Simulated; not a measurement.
# CsLiMoO4: the cell at several levels of theory, part 2 of 2

Plane waves.

## (3) Relaxing with r2SCAN

Start: the result of step 2.

Contents of input.yaml:

```yaml
crystal:
  lattice:
    - [0.0, 4.2591312729, 4.2591312729]
    - [4.2591312729, 0.0, 4.2591312729]
    - [4.2591312729, 4.2591312729, 0.0]
  atoms:
    - { symbol: Cs, position: [0.75, 0.75, 0.75] }
    - { symbol: Li, position: [0.5, 0.5, 0.5] }
    - { symbol: Mo, position: [0.25, 0.25, 0.25] }
    - { symbol: O, position: [0.8889845195, 0.3703384935, 0.3703384935] }
    - { symbol: O, position: [0.3703384935, 0.3703384935, 0.8889845195] }
    - { symbol: O, position: [0.3703384935, 0.8889845195, 0.3703384935] }
    - { symbol: O, position: [0.3703384935, 0.3703384935, 0.3703384935] }
kpoints:
  mp_grid: { grid: [6, 6, 6] }
hamiltonian:
  xc: r2scan
scf:
  occupations: { method: fermi_dirac, width: 0.02 }
relax:
  f_tol: 0.005
  cell: {}
output:
  write_density: true
  write_potential: true
  elf: true
  volumetric_format: npy
```

Launch:

```console
> dft run input.yaml --threads 4 --pin off --max-ram 5529MiB --backend cpu --events-out ev --progress --plain --runs-dir out
```

Log:

```text
Warning: RAYON_NUM_THREADS=4 ignored (pool sized by the plan → 4); use --threads N
Engine: dft, aarch64-unknown-linux-gnu
Pseudopotentials: kind: paw
Pseudopotential: Cs, paw, valence charge 9, recommended cutoff 500 eV (meta_gga), Cs.paw
Pseudopotential: Li, paw, valence charge 3, recommended cutoff 500 eV (meta_gga), Li.paw
Pseudopotential: Mo, paw, valence charge 14, recommended cutoff 500 eV (meta_gga), Mo.paw
Pseudopotential: O, paw, valence charge 6, recommended cutoff 500 eV (meta_gga), O.paw
Functional definition: r2SCAN
  parameter k0 = 0.174
  parameter k1 = 0.065
  parameter a1 = 4.9479
  exchange = r2scan_x(k0 = k0, k1 = k1, a1 = a1)
  correlation = r2scan_c
Crystal: 7 atoms, lattice volume = 154.523 Å³
Basis set: ecut = 500 eV, 3839 PW (Γ), exchange–correlation on 180×180×180 points (64 copies of the dense FFT grid, shifted against one another)
Bands: 32, of which v1, the nominal top of the filled ones, is band 25 counted from 1 (24 counted from 0)
Symmetry: 24 space group operations
Space group: F-43m (ITA 216), of the structure as read, at distance tolerance 5.4e-5 Å
k-points: 16 of 216 (time reversal used)
Non-local potential: Cs, projectors of the file, l = 0: 3, l = 1: 2, l = 2: 2, l = 3: 2
Non-local potential: Li, projectors of the file, l = 0: 3, l = 1: 2, l = 2: 1
Non-local potential: Mo, projectors of the file, l = 0: 3, l = 1: 2, l = 2: 2, l = 3: 1
Non-local potential: O, projectors of the file, l = 0: 2, l = 1: 2, l = 2: 1
PAW form: soft (Blöchl's): semilocal exchange-correlation on the pseudo side does not see the compensation charge
PAW frozen core: Cs, regenerated for the run's functional (the file was generated under x = pbe(κ = 0.804, μ = 0.2195149727645171), c = pbe(β = 0.06672455060314922))
PAW frozen core: Mo, regenerated for the run's functional (the file was generated under x = pbe(κ = 0.804, μ = 0.2195149727645171), c = pbe(β = 0.06672455060314922))
PAW frozen core: O, regenerated for the run's functional (the file was generated under x = pbe(κ = 0.804, μ = 0.2195149727645171), c = pbe(β = 0.06672455060314922))
PAW one-centre angular grid: Cs, 302 points (default); XC on 160 Gauss nodes
PAW one-centre angular grid: Li, 302 points (default); XC on 327 of its mesh's 2665 points in the sphere
PAW one-centre angular grid: Mo, 590 points (default); XC on 160 Gauss nodes
PAW one-centre angular grid: O, 302 points (default); XC on 160 Gauss nodes
Initial density: superposition of atomic densities (neutral atoms: chi_scale 0, normalization atom), corrected by the library's trained network
Initial wavefunctions: pseudopotential atomic-orbital guess
Functional: x = r2scan, c = r2scan; τ floored in thin density (d = 2e-4 eV/Å³)
SCF iter   1: F=—  HF=-13138.777023 eV  |F-HF|=—  |Δ(HF+E_count)|=         —  Δρ=1.04e-2  dr2=2.66e-1  dr2_τ=3.51e-1  ethr=1.77e-3  ⟨swp⟩=6.8  Hψ=2371  notcnv=0
preconditioner: auto → Resta (q_TF=auto, 2.261 Å⁻¹)  ε∞=3.2  [insulator: Δε(μ)=5.054 eV  Ē_g=12.878 eV  σ=0.020 eV  W_gap=1.00  n_scr=26 (ndim 8)  ℏωp=18.9 eV  f_vac=0.210  D(μ)=0.00/eV (n_scr^D=0)  ε∞_Penn≈3.2]
SCF iter   2: F=—  HF=-13138.831939 eV  |F-HF|=—  |Δ(HF+E_count)|=   5.49e-2  Δρ=7.97e-3  dr2=8.40e-2  dr2_τ=2.96e-2  ethr=5.32e-4  ⟨swp⟩=2.9  Hψ=1067  notcnv=0  defer=17
SCF iter   3: F=—  HF=-13138.818760 eV  |F-HF|=—  |Δ(HF+E_count)|=   1.32e-2  Δρ=2.32e-3  dr2=5.13e-3  dr2_τ=3.67e-4  ethr=1.68e-4  ⟨swp⟩=2.0  Hψ=777  notcnv=0  defer=17
SCF iter   4: F=—  HF=-13138.818087 eV  |F-HF|=—  |Δ(HF+E_count)|=   6.73e-4  Δρ=3.92e-4  dr2=2.02e-4  dr2_τ=3.41e-5  ethr=1.03e-5  ⟨swp⟩=2.1  Hψ=912  notcnv=0  defer=17
SCF iter   5: F=—  HF=-13138.818247 eV  |F-HF|=—  |Δ(HF+E_count)|=   1.61e-4  Δρ=1.02e-4  dr2=2.91e-5  dr2_τ=1.20e-6  ethr=4.04e-7  ⟨swp⟩=2.0  Hψ=817  notcnv=0  defer=17
SCF iter   6: F=—  HF=-13138.818417 eV  |F-HF|=—  |Δ(HF+E_count)|=   1.69e-4  Δρ=2.89e-5  dr2=2.46e-6  dr2_τ=1.07e-7  ethr=5.81e-8  ⟨swp⟩=2.0  Hψ=867  notcnv=0  defer=17
SCF iter   7: F=—  HF=-13138.818425 eV  |F-HF|=—  |Δ(HF+E_count)|=   8.60e-6  Δρ=8.67e-6  dr2=1.80e-7  dr2_τ=1.18e-8  ethr=4.92e-9  ⟨swp⟩=2.0  Hψ=815  notcnv=0  defer=17
SCF iter   8: F=-13138.818426 eV  HF=-13138.818426 eV  |F-HF|=2.07e-8  |Δ(HF+E_count)|=   6.50e-7  Δρ=1.78e-6  dr2=7.96e-9  dr2_τ=4.42e-10  ethr=2.00e-10  ⟨swp⟩=8.2  Hψ=3058  notcnv=0
SCF 1 converged in 8 iterations: F = -13138.818426 eV  dr2 = 7.96e-9
relax step   1: F+E_penalty+E_count = -13138.81842595 eV  Δ(F+E_penalty+E_count) = +0.000e0 eV  max|allowed force component| = 2.285e-1 eV/Å  Δτ_max = 0.0000 Å  P = -1.990 GPa  Ω = 154.523 Å³  (8 SCF iters, dr2 threshold 1.00e-7 eV, accepted)
Crystal: 7 atoms, lattice volume = 151.557 Å³
Initial density: handed on by an earlier stage of this run
Initial wavefunctions: those handed on with the density
iter 1 solved again at ethr=1.57e-5 eV; its pass at ethr=3.10e-3 eV (dr2=7.86e-3 eV) is discarded
SCF iter   1: F=—  HF=-13138.827091 eV  |F-HF|=—  |Δ(HF+E_count)|=         —  Δρ=2.24e-3  dr2=7.81e-3  dr2_τ=1.73e-2  ethr=1.57e-5  ⟨swp⟩=1.8  Hψ=2424  notcnv=0
preconditioner: auto → Resta (q_TF=auto, 2.268 Å⁻¹)  ε∞=3.2  [insulator: Δε(μ)=4.942 eV  Ē_g=12.892 eV  σ=0.020 eV  W_gap=1.00  n_scr=26 (ndim 8)  ℏωp=19.1 eV  f_vac=0.207  D(μ)=0.00/eV (n_scr^D=0)  ε∞_Penn≈3.2]
SCF iter   2: F=—  HF=-13138.841898 eV  |F-HF|=—  |Δ(HF+E_count)|=   1.48e-2  Δρ=1.07e-3  dr2=1.46e-3  dr2_τ=5.55e-4  ethr=1.56e-5  ⟨swp⟩=2.2  Hψ=996  notcnv=0
SCF iter   3: F=—  HF=-13138.841878 eV  |F-HF|=—  |Δ(HF+E_count)|=   1.98e-5  Δρ=4.93e-4  dr2=5.18e-4  dr2_τ=2.97e-5  ethr=2.93e-6  ⟨swp⟩=2.0  Hψ=632  notcnv=0
SCF iter   4: F=—  HF=-13138.841996 eV  |F-HF|=—  |Δ(HF+E_count)|=   1.18e-4  Δρ=2.01e-4  dr2=9.94e-5  dr2_τ=1.09e-5  ethr=1.04e-6  ⟨swp⟩=1.4  Hψ=596  notcnv=0
SCF iter   5: F=—  HF=-13138.842017 eV  |F-HF|=—  |Δ(HF+E_count)|=   2.06e-5  Δρ=6.47e-5  dr2=1.57e-5  dr2_τ=2.33e-7  ethr=1.99e-7  ⟨swp⟩=3.0  Hψ=948  notcnv=0
SCF iter   6: F=—  HF=-13138.842034 eV  |F-HF|=—  |Δ(HF+E_count)|=   1.76e-5  Δρ=4.17e-5  dr2=4.43e-6  dr2_τ=2.11e-7  ethr=3.13e-8  ⟨swp⟩=2.1  Hψ=723  notcnv=0
SCF iter   7: F=-13138.842036 eV  HF=-13138.842036 eV  |F-HF|=2.43e-7  |Δ(HF+E_count)|=   1.45e-6  Δρ=1.18e-5  dr2=3.50e-7  dr2_τ=4.75e-9  ethr=1.40e-9  ⟨swp⟩=6.7  Hψ=3322  notcnv=0
SCF 2 converged in 7 iterations: F = -13138.842036 eV  dr2 = 3.50e-7
relax step   2: F+E_penalty+E_count = -13138.84203604 eV  Δ(F+E_penalty+E_count) = -2.361e-2 eV  max|allowed force component| = 4.076e-2 eV/Å  Δτ_max = 0.0002 Å  P = -0.468 GPa  Ω = 151.557 Å³  energy of the carried Pulay correction = +7.302e-4 eV  (7 SCF iters, dr2 threshold 7.00e-7 eV, accepted)
Crystal: 7 atoms, lattice volume = 148.622 Å³
Basis set: ecut = 500 eV, 3767 PW (Γ), exchange–correlation on 180×180×180 points (64 copies of the dense FFT grid, shifted against one another)
iter 1 solved again at ethr=1.90e-5 eV; its pass at ethr=3.10e-3 eV (dr2=9.49e-3 eV) is discarded
SCF iter   1: F=—  HF=-13138.840654 eV  |F-HF|=—  |Δ(HF+E_count)|=         —  Δρ=1.94e-3  dr2=9.46e-3  dr2_τ=2.91e-2  ethr=1.90e-5  ⟨swp⟩=1.8  Hψ=2435  notcnv=0
preconditioner: auto → Resta (q_TF=auto, 2.275 Å⁻¹)  ε∞=3.2  [insulator: Δε(μ)=4.948 eV  Ē_g=12.915 eV  σ=0.020 eV  W_gap=1.00  n_scr=26 (ndim 8)  ℏωp=19.3 eV  f_vac=0.202  D(μ)=0.00/eV (n_scr^D=0)  ε∞_Penn≈3.2]
SCF iter   2: F=—  HF=-13138.848056 eV  |F-HF|=—  |Δ(HF+E_count)|=   7.40e-3  Δρ=1.27e-3  dr2=1.81e-3  dr2_τ=7.29e-4  ethr=1.89e-5  ⟨swp⟩=2.4  Hψ=935  notcnv=0
SCF iter   3: F=—  HF=-13138.847902 eV  |F-HF|=—  |Δ(HF+E_count)|=   1.55e-4  Δρ=5.07e-4  dr2=6.31e-4  dr2_τ=3.31e-5  ethr=3.62e-6  ⟨swp⟩=2.0  Hψ=786  notcnv=0
SCF iter   4: F=—  HF=-13138.847866 eV  |F-HF|=—  |Δ(HF+E_count)|=   3.59e-5  Δρ=1.47e-4  dr2=5.14e-5  dr2_τ=3.25e-6  ethr=1.26e-6  ⟨swp⟩=2.4  Hψ=672  notcnv=0
SCF iter   5: F=—  HF=-13138.848000 eV  |F-HF|=—  |Δ(HF+E_count)|=   1.34e-4  Δρ=4.36e-5  dr2=8.41e-6  dr2_τ=1.04e-7  ethr=1.03e-7  ⟨swp⟩=2.8  Hψ=880  notcnv=0
SCF iter   6: F=-13138.848012 eV  HF=-13138.848010 eV  |F-HF|=1.21e-6  |Δ(HF+E_count)|=   1.08e-5  Δρ=1.08e-5  dr2=4.55e-7  dr2_τ=1.67e-8  ethr=1.10e-9  ⟨swp⟩=7.2  Hψ=3539  notcnv=0
SCF 3 converged in 6 iterations: F = -13138.848012 eV  dr2 = 4.55e-7
relax step   3: F+E_penalty+E_count = -13138.84801164 eV  Δ(F+E_penalty+E_count) = -5.976e-3 eV  max|allowed force component| = 5.787e-3 eV/Å  Δτ_max = 0.0107 Å  P = +0.053 GPa  Ω = 148.622 Å³  energy of the carried Pulay correction = +1.467e-3 eV  (6 SCF iters, dr2 threshold 5.48e-7 eV, accepted)
[... 11 lines left out ...]
relax step   4: F+E_penalty+E_count = -13138.84800267 eV  Δ(F+E_penalty+E_count) = +8.974e-6 eV  max|allowed force component| = 2.023e-4 eV/Å  Δτ_max = 0.0012 Å  P = -0.003 GPa  Ω = 148.930 Å³  energy of the carried Pulay correction = +1.389e-3 eV  (7 SCF iters, dr2 threshold 6.98e-9 eV, accepted)
Initial wavefunctions: pseudopotential atomic-orbital guess (no wavefunctions were taken with the density)
iter 1 solved again at ethr=1.08e-7 eV; its pass at ethr=3.10e-3 eV (dr2=5.39e-5 eV) is discarded
SCF iter   1: F=—  HF=-13138.846352 eV  |F-HF|=—  |Δ(HF+E_count)|=         —  Δρ=8.52e-5  dr2=1.06e-6  dr2_τ=6.54e-6  ethr=1.08e-7  ⟨swp⟩=3.9  Hψ=3798  notcnv=0
preconditioner: auto → Resta (q_TF=auto, 2.275 Å⁻¹)  ε∞=3.2  [insulator: Δε(μ)=4.911 eV  Ē_g=12.880 eV  σ=0.020 eV  W_gap=1.00  n_scr=26 (ndim 8)  ℏωp=19.2 eV  f_vac=0.204  D(μ)=0.00/eV (n_scr^D=0)  ε∞_Penn≈3.2]
SCF iter   2: F=—  HF=-13138.846452 eV  |F-HF|=—  |Δ(HF+E_count)|=   9.99e-5  Δρ=4.40e-5  dr2=3.02e-7  dr2_τ=3.45e-7  ethr=2.12e-9  ⟨swp⟩=2.2  Hψ=921  notcnv=0
SCF iter   3: F=—  HF=-13138.846452 eV  |F-HF|=—  |Δ(HF+E_count)|=   6.48e-7  Δρ=1.15e-5  dr2=2.01e-7  dr2_τ=2.98e-8  ethr=6.04e-10  ⟨swp⟩=2.0  Hψ=816  notcnv=0
SCF iter   4: F=—  HF=-13138.846452 eV  |F-HF|=—  |Δ(HF+E_count)|=   3.34e-8  Δρ=1.40e-6  dr2=4.09e-10  dr2_τ=5.18e-10  ethr=4.01e-10  ⟨swp⟩=2.4  Hψ=748  notcnv=0
SCF iter   5: F=—  HF=-13138.846452 eV  |F-HF|=—  |Δ(HF+E_count)|=   1.68e-9  Δρ=3.75e-7  dr2=8.22e-11  dr2_τ=2.18e-11  ethr=1.00e-12  ⟨swp⟩=6.2  Hψ=2480  notcnv=0
SCF iter   6: F=-13138.846452 eV  HF=-13138.846452 eV  |F-HF|=9.09e-12  |Δ(HF+E_count)|=  1.86e-10  Δρ=1.01e-7  dr2=1.50e-11  dr2_τ=1.30e-12  ethr=1.00e-12  ⟨swp⟩=6.0  Hψ=2356  notcnv=0
SCF 5 converged in 6 iterations: F = -13138.846452 eV  dr2 = 1.50e-11
relax step   5: F+E_penalty+E_count = -13138.84645244 eV  Δ(F+E_penalty+E_count) = +1.550e-3 eV  max|allowed force component| = 4.850e-4 eV/Å  Δτ_max = 0.0000 Å  P = +0.006 GPa  Ω = 148.930 Å³  stress off target by 6.26e-3 GPa  SCF on the basis re-selected at this cell (its energy is not comparable with the rows above)  (6 SCF iters)
basis re-selected at this cell: Δ(F+E_penalty+E_count) = +1.550e-3 eV, ΔP = +0.009 GPa vs the last step (what re-selecting the basis moved, of the pressure what is left beyond the Pulay correction that the steps carried, after the strain that the cell walked since its last selection, with what the two solves' SCF thresholds leave and, on support functions, any second-order correction that the steps lacked; it is no measure of the basis error at this ecutwfc). This SCF's stress stands 6.26e-3 GPa from its target on what of the cell is left free (relax.cell.stress_tol is 5.00e-2 GPa) and its largest allowed force component is 4.85e-4 eV/Å (relax.f_tol is 5.00e-3 eV/Å): within both
WARN: The input density's exchange-correlation potential varies sharply where the density is thin. Do not read a vacuum level from v_tot or v_xc, or from such a field of the output density. On a cell that repeats whose density bears no net charge and no dipole along the vacuum's axis use v_es (v_loc + v_h of the components); under efield.dipole_correction with no amplitude use v_es + v_field, which holds any external_charges[].barrier, or the levels of the report's work_function block, which leave it out; under a non-zero efield.amplitude the vacuum is tilted and has no level; on a cell that repeats and bears such a dipole with no correction it is tilted too, and efield.dipole_correction with no amplitude gives each side of its ramp a level where efield: is served; in a cell that repeats whose density bears a net charge (total_charge, or a fill off its count) it is curved and has none; of a slab under crystal.periodic whose density bears no net charge use v_es, which has a level on each side, short of where the two are joined; of another it falls or rises all the way out and has none; of a slab beside external_charges read slab_vacuum_level instead, which it has where they leave it neutral. The grid or the basis barely resolves most such structure, and the values can differ between equally converged runs; as a rule a tighter scf.convergence.dr2_threshold does not remove it. Where the density itself ripples (under the LDA too) a higher basis.ecutwfc lessens it. The files hold the spikes' plane waves up to the density's cutoff. Files: v_tot and the like, and their columns of v_z.tsv (output.write_potential); v_xc and the like, and their columns of v_comp_z.tsv (output.write_potential_components); where files of the output density stand in their place, no point of their own thin density is over the threshold below, and this is of outcome.potential() and, of a run that writes arrays (npy), the arrays of these names. Measured: with its Gaussian average of σ = 0.25 Å subtracted twice, the exchange-correlation potential is over 0.1 eV at 255 of the grid points where the equally averaged density (valence and model cores) is under 1e-3 e/Å³, and 1.76 eV at the most among them, at an averaged density of 7.0e-4 e/Å³. See output.write_potential in the manual, Limitations
SCF converged after 6 iterations
Free energy (F): -13138.846452 eV
Harris-Foulkes:  -13138.846452 eV  (|F-HF|=9.09e-12)
Internal energy: -13138.846452 eV  (E = F + TS)
E sigma→0 (E₀):  -13138.846452 eV
Fermi energy:    4.093381 eV
--- Per-component energies (eV) ---
  E_band       = -593.207034
  E_kinetic    = 1305.271605
  E_local      = -4829.924099  (includes V_loc(G=0)·N_el)
  E_nonlocal   = 325.829750
  E_hartree    = 1854.881721
  E_xc         = -643.891520
  E_vxc        = -832.252903  (∫ρ·V_xc dr)
  E_paw        = -8970.497298  (= ΣΔE_a)
  E_vpaw       = -325.662377  (= ΣTr[D̂ρ^β])
  E_aug_tail   = 0.003886  (compensation charges beyond the density's cutoff)
  E_vtau       = 53.763639  (kinetic-family band-sum trace: ∫τ·v_τ [+ j·A + Jᵃ·Aᵃ] dr)
  E_ewald      = -2180.221410
  E_core_change = -0.299088  (= ΣΔE_core)
  E_smearing   = -0.000000  (= −TS)
  E_closure    = -0.000000  (closes the sum)
  Σ components = -13138.846452   (vs F -13138.846452, Δ=0.00e0)
--- Forces (eV/Å), atoms counted from 1 ---
  atom   1  Cs    -0.00000000    -0.00000000     0.00000000
  atom   2  Li     0.00000000     0.00000000    -0.00000000
  atom   3  Mo     0.00000000     0.00000000    -0.00000000
  atom   4  O      0.00048502    -0.00048502    -0.00048502
  atom   5  O     -0.00048502    -0.00048502     0.00048502
  atom   6  O     -0.00048502     0.00048502    -0.00048502
  atom   7  O      0.00048502     0.00048502     0.00048502
  max |Σ_I F_I| component: 8.33e-17 eV/Å
--- Stress (GPa, compression-positive) ---
        0.006255      -0.000000      -0.000000
       -0.000000       0.006255       0.000000
       -0.000000       0.000000       0.006255
  P = ⅓ Tr σ = 0.0063 GPa (0.063 kbar)
--- Band table (eV; the first three rows and the last of 16) ---
  k-point 0: bands = ["-60.4415", "-40.9867", "-34.0436", "-34.0436", "-34.0436", "-18.0241", "-15.2891", "-14.7768", "-14.7768", "-14.7768", "-4.4976", "-4.4976", "-4.4976", "-1.4866", "-1.4866", "-1.4866", "-1.4787", "-1.4787", "-0.6195", "0.3995", "0.3995", "0.3995", "1.6162", "1.6162", "1.6162", "6.6797", "6.6797", "6.8287", "8.9438", "8.9438", "8.9438", "10.1533"]
  k-point 1: bands = ["-60.4415", "-40.9867", "-34.0436", "-34.0436", "-34.0436", "-18.0211", "-15.2782", "-14.7926", "-14.7764", "-14.7764", "-4.5100", "-4.5100", "-4.4903", "-1.6717", "-1.5686", "-1.5686", "-1.3752", "-1.3752", "-0.5008", "0.4562", "0.4562", "0.4941", "1.5354", "1.5354", "1.6173", "6.7205", "6.7205", "7.1261", "8.7431", "8.9243", "8.9243", "10.0258"]
  k-point 2: bands = ["-60.4415", "-40.9867", "-34.0437", "-34.0436", "-34.0436", "-18.0152", "-15.2541", "-14.8266", "-14.7755", "-14.7755", "-4.5343", "-4.5343", "-4.4746", "-1.9421", "-1.6283", "-1.6283", "-1.2733", "-1.2733", "-0.3774", "0.6168", "0.6168", "0.7044", "1.3253", "1.3253", "1.6196", "6.8075", "6.8075", "7.7904", "8.4621", "8.8873", "8.8873", "9.8278"]
  k-point 15: bands = ["-60.4415", "-40.9867", "-34.0437", "-34.0437", "-34.0437", "-18.0099", "-15.2028", "-14.8899", "-14.7742", "-14.7718", "-4.5594", "-4.5244", "-4.5095", "-1.8907", "-1.8490", "-1.7339", "-1.3557", "-1.2199", "-0.1278", "0.6199", "0.8859", "1.0799", "1.2448", "1.3037", "1.3115", "6.6211", "7.0304", "8.0381", "8.6458", "8.6853", "9.0811", "9.4575"]
--- Relaxed structure (4 steps of the walk, 4 accepted, 1 SCFs on fresh bases) ---
  F+E_penalty+E_count = -13138.84645244 eV   max|allowed force component| = 4.850e-4 eV/Å   (the final SCF, on the basis selected at the relaxed cell)
  cell:  # Å, volume = 148.9299 Å³
    - [-1.1209818472370295e-33, 4.207110722504161, 4.207110722504161]
    - [4.207110722504161, 4.2036819271388605e-34, 4.207110722504161]
    - [4.207110722504161, 4.207110722504161, -1.4012273090462871e-34]
  atoms:
    - { symbol: Cs, position: [0.7500000000000001, 0.7500000000000001, 0.7500000000000001] }
    - { symbol: Li, position: [0.5, 0.5, 0.5] }
    - { symbol: Mo, position: [0.25, 0.25, 0.25] }
    - { symbol: O, position: [0.8870152751249223, 0.37099490829169257, 0.37099490829169257] }
    - { symbol: O, position: [0.37099490829169257, 0.37099490829169257, 0.8870152751249223] }
    - { symbol: O, position: [0.37099490829169257, 0.8870152751249223, 0.37099490829169257] }
    - { symbol: O, position: [0.37099490829169257, 0.37099490829169257, 0.37099490829169257] }
```

Wall time 22 s (4 threads of Arm Neoverse V1, shared host); peak memory 0.81 GiB.

The path of the relaxation:

```csv
step,energy change (meV/atom),largest force (eV/Å),pressure (GPa),volume (Å³/atom)
1,0.0,0.2285,-1.99,22.075
2,-3.4,0.0408,-0.47,21.651
3,-4.2,0.0058,0.05,21.232
4,-4.2,0.0002,0.00,21.276
5,-4.0,0.0005,0.01,21.276
```

Step 5 solves the same cell on a plane-wave basis chosen anew, so the energy can jump there without a move.

The table lists every geometry solved, with passes on a fresh basis, whose energies don't compare exactly with the rows above.

```
                       before   after   change
                a (Å)   8.518   8.414  -1.22 %
     volume (Å³/atom)  22.075  21.276  -3.62 %
shortest distance (Å)   1.775   1.763  -0.68 %
          space group   F-43m   F-43m     same
```

The maps below are laid out on this run's own conventional cell (a, b, c = 8.414, 8.414, 8.414 Å).

Density in a lattice plane of the grid's cell (edges 8.41 and 8.41 Å, at 0.250 of the third edge), which holds Cs and Mo.

Ten even steps from ' ' (0.01 e/Å³) to '@' (6.48 e/Å³):
```
                                                
                                                
          ......                  ......        
        ::**%%**::              ..........      
        --@@@@@@--              ..      ..      
        ::**%%**::              ..........      
          ......                  ......        
                                                
                                                
                                                
                                                
                                                
          ......                  ......        
        ..........              ::**%%**::      
        ..      ..              --@@@@@@--      
        ..........              ::**%%**::      
          ......                  ......        
                                                
                                                
                                                
```
Columns run along the first of these edges and rows up along the second, over one cell in 24 and 20 even steps from the bottom left corner. Atoms in the plane (fractional): Cs at (0.25, 0.25), Cs at (0.75, 0.75), Mo at (0.25, 0.75), Mo at (0.75, 0.25).

ELF in the same plane.

Ten even steps from ' ' (0.00) to '@' (0.89):
```
  ::==++==..  ..==++==::            ..          
..==****==::..::==****==..    --**%%%%%%**--    
  ==++==::--==--::==++==    --%%@@@@@@@@@@%%--  
  ..::::==%%##%%==::::..    ++@@@@**--**@@@@++  
    ....####==####....      **@@@@::  ::@@@@**  
  ..::::==%%##%%==::::..    ++@@@@**--**@@@@++  
  ==++==::--==--::==++==    --%%@@@@@@@@@@%%--  
..==****==::..::==****==..    --**%%%%%%**--    
  ::==++==..  ..==++==::            ..          
    ....          ....      ....          ....  
            ..            ::==++==..  ..==++==::
..    --**%%%%%%**--    ..==****==::..::==****==
    --%%@@@@@@@@@@%%--    ==++==::--==--::==++==
    ++@@@@**--**@@@@++    ..::::==%%##%%==::::..
    **@@@@::  ::@@@@**      ....####==####....  
    ++@@@@**--**@@@@++    ..::::==%%##%%==::::..
    --%%@@@@@@@@@@%%--    ==++==::--==--::==++==
..    --**%%%%%%**--    ..==****==::..::==****==
            ..            ::==++==..  ..==++==::
    ....          ....      ....          ....  
```
Columns run along the first of these edges and rows up along the second, over one cell in 24 and 20 even steps from the bottom left corner. Atoms in the plane (fractional): Cs at (0.25, 0.25), Cs at (0.75, 0.75), Mo at (0.25, 0.75), Mo at (0.75, 0.25).

Both are smooth fields of the valence electrons: close to the nuclei they are not physical.

Maxima of ELF outside the ion cores: 0.86 on the O–Li line, 0.6 Å from O.

## (4) Results

This closing draws on all 2 parts.

| level | a (Å) | volume (Å³/atom) | space group | SCF geometries |
| --- | --- | --- | --- | --- |
| PBE | 8.518 | 22.075 | F-43m | 6 |
| r2SCAN | 8.414 | 21.276 | F-43m | 5 |

From the start to the first minimum the volume moved by +4.6 %. The volume runs from r2SCAN (least) to PBE (most), a spread of 3.8 %, or 1.2 % in length if all axes shared it alike.
